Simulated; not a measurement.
# HgTe: stress in a strained cell

HgTe is deformed so: equal xx and yy strain of +1 %. What stress and forces result, by LAPW, PAW and all-electron datasets made for the crystal?

Method: DFT PBE, scalar-relativistic.

### Step 1. The structure to begin with

It takes space group Fm-3m (No. 225, cubic). The conventional cell has a = 5.843 Å, b = 5.843 Å, c = 5.843 Å, α = 90.00°, β = 90.00°, γ = 90.00°. Hg (site symmetry m-3m) has 6 Te at 2.92 Å as nearest neighbours. Around Te (site symmetry m-3m) lie 6 Hg at 2.92 Å.

Structure file:

```
CELL_PARAMETERS angstrom
0.00000 2.92150 2.92150
2.92150 0.00000 2.92150
2.92150 2.92150 0.00000
ATOMIC_POSITIONS crystal
Hg 0.00000 0.00000 0.00000
Te 0.50000 0.50000 0.50000
```

Atoms are numbered in the order of the input: Hg1, Te2.

### Step 2. The deformed structure

Space group Fm-3m before, I4/mmm after.

### Step 3. Full-potential LAPW

Input file input.yaml:

```yaml
crystal:
  lattice:
    - [0.0, 2.950715, 2.9215]
    - [2.950715, 0.0, 2.9215]
    - [2.950715, 2.950715, 0.0]
  atoms:
    - { symbol: Hg, position: [0.0, 0.0, 0.0] }
    - { symbol: Te, position: [0.5, 0.5, 0.5] }
kpoints:
  mp_grid: { grid: [10, 10, 10] }
  band_path:
    path:
      - [0.0, 0.0, 0.0]
      - [0.0, 0.5, 0.5]
      - [0.25, 0.75, 0.5]
      - [0.0, 0.5, 0.0]
      - [0.0, 0.0, 0.0]
      - [0.5, 0.5, 0.0]
      - [0.3775125, 0.6224875, 0.0]
      - [-0.3775125, 0.3775125, 0.0]
      - [0.0, 0.0, 0.0]
    npoints: 5
scf:
  occupations: { method: fermi_dirac, width: 0.08 }
hamiltonian:
  xc: pbe
  pseudopotentials: { kind: all_electron, lapw: { basis_error: 0.001 } }
output:
  forces: true
  stress: true
  eigenvalues: true
```

Started as:

```
> dft run input.yaml --threads 1 --pin off --max-ram 3072MiB --backend cpu --events-out ev --progress --plain --runs-dir out
```

The log of the run, cut to the lines that bear on the results:

```text
LAPW: plane waves up to 7.809 Å⁻¹, error target 1.0e-3 eV per atom; small_component_spin mean_spin; Te in spheres of 1.436 Å, 24 of its electrons in bands, Dirac shells []; Hg in spheres of 1.485 Å, 34 of its electrons in bands, Dirac shells []
[...]
Pseudopotentials: kind: all_electron
Pseudopotential: Hg, LAPW, valence charge 34, Koelling and Harmon's equation, gaussian nucleus
Pseudopotential: Te, LAPW, valence charge 24, Koelling and Harmon's equation, gaussian nucleus
Functional definition: PBE
[...]
Crystal: 2 atoms, lattice volume = 50.873 Å³
Basis set: ecut = 232.35158527713872 eV, 411 PW (Γ), exchange–correlation at level 2
Bands: 35, of which v1, the nominal top of the filled ones, is band 29 counted from 1 (28 counted from 0)
Symmetry: 16 space group operations
Space group: I4/mmm (ITA 139), of the structure as read, at distance tolerance 3.7e-5 Å
k-points: 102 of 1000
[...]
SCF iter   1: F=—  HF=-718714.326901 eV  |F-HF|=—  |Δ(HF+E_count)|=         —  Δρ=1.83e-2  dr2=3.15e-1  ethr=5.43e-4  ⟨swp⟩=2.7  Hψ=22122  notcnv=0
[...]
SCF iter  10: F=-718714.115093 eV  HF=-718714.115093 eV  |F-HF|=1.09e-8  |Δ(HF+E_count)|=   8.44e-8  Δρ=5.14e-6  dr2=2.19e-8  ethr=2.71e-10  ⟨swp⟩=3.0  Hψ=10688  notcnv=0
[...]
NSCF: frozen V_eff on 41 k-points
SCF converged after 10 iterations
Free energy (F): -718714.115093 eV
[...]
E sigma→0 (E₀):  -718714.108320 eV
Entropy (-TS):   -0.013547 eV (-6.773 meV/atom)
Fermi energy:    15.959383 eV
[...]
--- Forces (eV/Å), atoms counted from 1 ---
  atom   1  Hg    -0.00000000     0.00000000     0.00000000
  atom   2  Te     0.00000000     0.00000000    -0.00000000
[...]
--- Stress (GPa, compression-positive) ---
        8.083241       0.000000       0.000000
        0.000000       8.083241       0.000000
        0.000000       0.000000       9.389550
  P = ⅓ Tr σ = 8.5187 GPa (85.187 kbar)
--- Band table (eV; the first three rows and the last of 102) ---
[...]
```

Run time: 42 s. Hardware: 1 thread of Arm Neoverse V2, shared host; peak memory 0.55 GiB.

Result: pressure 8.52 GPa; no gap.

### Step 4. Frozen-core PAW

Input file input.yaml:

```yaml
crystal:
  lattice:
    - [0.0, 2.950715, 2.9215]
    - [2.950715, 0.0, 2.9215]
    - [2.950715, 2.950715, 0.0]
  atoms:
    - { symbol: Hg, position: [0.0, 0.0, 0.0] }
    - { symbol: Te, position: [0.5, 0.5, 0.5] }
kpoints:
  mp_grid: { grid: [10, 10, 10] }
scf:
  occupations: { method: fermi_dirac, width: 0.08 }
hamiltonian:
  xc: pbe
  pseudopotentials: { kind: paw }
output:
  forces: true
  stress: true
  eigenvalues: true
  efg: { contact_densities: true }
```

Started as:

```
> dft run input.yaml --threads 1 --pin off --max-ram 3072MiB --backend cpu --events-out ev --progress --plain --runs-dir out
```

The log of the run, cut to the lines that bear on the results:

```text
Te, Hg: output.efg is read without spin–orbit coupling, which moves field gradients at and beside such atoms by some per cent and up to a factor of two; PAW files take it under magnetization.noncollinear and magnetization.spin_orbit
[...]
Pseudopotentials: kind: paw
Pseudopotential: Hg, paw, valence charge 20, recommended cutoff 420 eV (normal)
Pseudopotential: Te, paw, valence charge 16, recommended cutoff 420 eV (normal)
[... 1 set-up line as earlier in the session ...]
[...]
Crystal: 2 atoms, lattice volume = 50.873 Å³
Basis set: ecut = 420 eV, 957 PW (Γ), exchange–correlation on 60×60×60 points (8 copies of the dense FFT grid, shifted against one another)
Bands: 22, of which v1, the nominal top of the filled ones, is band 18 counted from 1 (17 counted from 0)
[... 2 set-up lines as earlier in the session ...]
k-points: 102 of 1000
[...]
Free energy (F): -20793.306463 eV
[...]
E sigma→0 (E₀):  -20793.299688 eV
Entropy (-TS):   -0.013550 eV (-6.775 meV/atom)
Fermi energy:    13.168357 eV
[...]
--- Forces (eV/Å), atoms counted from 1 ---
  atom   1  Hg    -0.00000000     0.00000000     0.00000000
  atom   2  Te     0.00000000     0.00000000     0.00000000
[...]
--- Stress (GPa, compression-positive) ---
        8.083918       0.000000       0.000000
        0.000000       8.083918       0.000000
        0.000000       0.000000       9.392106
  P = ⅓ Tr σ = 8.5200 GPa (85.200 kbar)
--- PAW observables at the nuclei: V_zz in 10²¹ V/m², potentials from the cell's mean, atoms counted from 1 ---
  atom   1  Hg V_zz =    -1.384547   η = 0.0000   by run symmetry: allowed
            electrostatic potential = -16793.623631 V   contact ρ = 14129378.384332 e/Å³
  atom   2  Te V_zz =    +1.533421   η = 0.0000   by run symmetry: allowed
            electrostatic potential = -8652.752154 V   contact ρ = 1468756.912802 e/Å³
--- Band table (eV; the first three rows and the last of 102) ---
[... band rows left out ...]
[...]
```

It took 6.5 s on 1 thread of Arm Neoverse V2, shared host; peak memory 0.44 GiB.

This run gives: pressure 8.52 GPa; no gap; Vzz Hg1 -1.38 (η = 0.00), Te2 1.53 (η = 0.00) (10²¹ V/m²).

### Step 5. Datasets made for this crystal

Changes to input.yaml since step 4:

```diff
@@ -14,3 +14,3 @@
   xc: pbe
-  pseudopotentials: { kind: paw }
+  pseudopotentials: { kind: all_electron, datasets: crystal }
 output:
```

Started as:

```
> dft run input.yaml --threads 1 --pin off --max-ram 3072MiB --backend cpu --events-out ev --progress --plain --runs-dir out
```

The log of the run, cut to the lines that bear on the results:

```text
[...]
Te, Hg: output.efg is read without spin–orbit coupling, which moves field gradients at and beside such atoms by some per cent and up to a factor of two; PAW files take it under magnetization.noncollinear and magnetization.spin_orbit
[...]
[... 1 set-up line as earlier in the session ...]
Pseudopotential: Hg, paw, valence charge 20, recommended cutoff 260 eV (normal), Koelling and Harmon's equation, gaussian nucleus
Pseudopotential: Te, paw, valence charge 16, recommended cutoff 260 eV (normal), Koelling and Harmon's equation, gaussian nucleus
[... 1 set-up line as earlier in the session ...]
[...]
Crystal: 2 atoms, lattice volume = 50.873 Å³
Basis set: ecut = 260 eV, 531 PW (Γ), exchange–correlation on 48×48×48 points (8 copies of the dense FFT grid, shifted against one another)
Bands: 13, of which v1, the nominal top of the filled ones, is band 9 counted from 1 (8 counted from 0)
[... 1 set-up line as earlier in the session ...]
[...]
  atom   1  Hg    -0.00000000     0.00000000     0.00000000
  atom   2  Te     0.00000000    -0.00000000    -0.00000000
[...]
--- Stress (GPa, compression-positive) ---
        8.082549       0.000000       0.000000
        0.000000       8.082549       0.000000
        0.000000       0.000000       9.389008
  P = ⅓ Tr σ = 8.5180 GPa (85.180 kbar)
  It holds what live shells' own plane waves past their cutoff add
--- PAW observables at the nuclei: V_zz in 10²¹ V/m², potentials from the cell's mean, atoms counted from 1 ---
  atom   1  Hg V_zz =    -1.364167   η = 0.0000   by run symmetry: allowed
            electrostatic potential = -16793.535984 V   contact ρ = 14120657.368119 e/Å³
  atom   2  Te V_zz =    +1.498500   η = 0.0000   by run symmetry: allowed
            electrostatic potential = -8652.716769 V   contact ρ = 1468598.170845 e/Å³
--- Band table (eV; the first three rows and the last of 102) ---
  k-point 0: bands = ["3.1053", "8.8112", "8.8273", "8.8712", "8.8712", "8.8971", "15.0250", "15.0984", "15.0984", "15.5229", "23.7481"]
[...]
```

Run time: 10 s. Hardware: 1 thread of Arm Neoverse V2, shared host; peak memory 0.55 GiB.

Result: pressure 8.52 GPa; no gap; Vzz Hg1 -1.36 (η = 0.00), Te2 1.50 (η = 0.00) (10²¹ V/m²).

### Step 6. Stress and forces compared

Stress (GPa, compression positive):

```
          method    xx    yy    zz    yz    xz    xy
            LAPW  8.08  8.08  9.39  0.00  0.00  0.00
             PAW  8.08  8.08  9.39  0.00  0.00  0.00
crystal datasets  8.08  8.08  9.39  0.00  0.00  0.00
```

| method | pressure (GPa) | Vzz Hg1 (10²¹ V/m²) | Vzz Te2 (10²¹ V/m²) | SCF cycles, all passes |
| --- | --- | --- | --- | --- |
| LAPW | 8.52 | – | – | 10 |
| PAW | 8.52 | -1.38 | 1.53 | 6 |
| crystal datasets | 8.52 | -1.36 | 1.50 | 8 |

### Step 7. Summary of results

```
                                 quantity                                           value
                                 pressure  LAPW 8.52, PAW 8.52, crystal datasets 8.52 GPa
largest shear or deviatoric stress (LAPW)                                        0.87 GPa
```

**Reading.** The largest part of the stress beyond the pressure is 0.87 GPa in size, in the zz component; the atoms are carried along and not relaxed. No run of the undeformed cell stands beside it, so the pressure holds what the given cell had before the change. PAW: stress within 0.01 GPa of LAPW. Crystal datasets: stress within 0.01 GPa of LAPW. Spin-orbit coupling is left out, though the cell holds Hg; in elements this heavy it can shift bands and gaps by tenths of an eV.
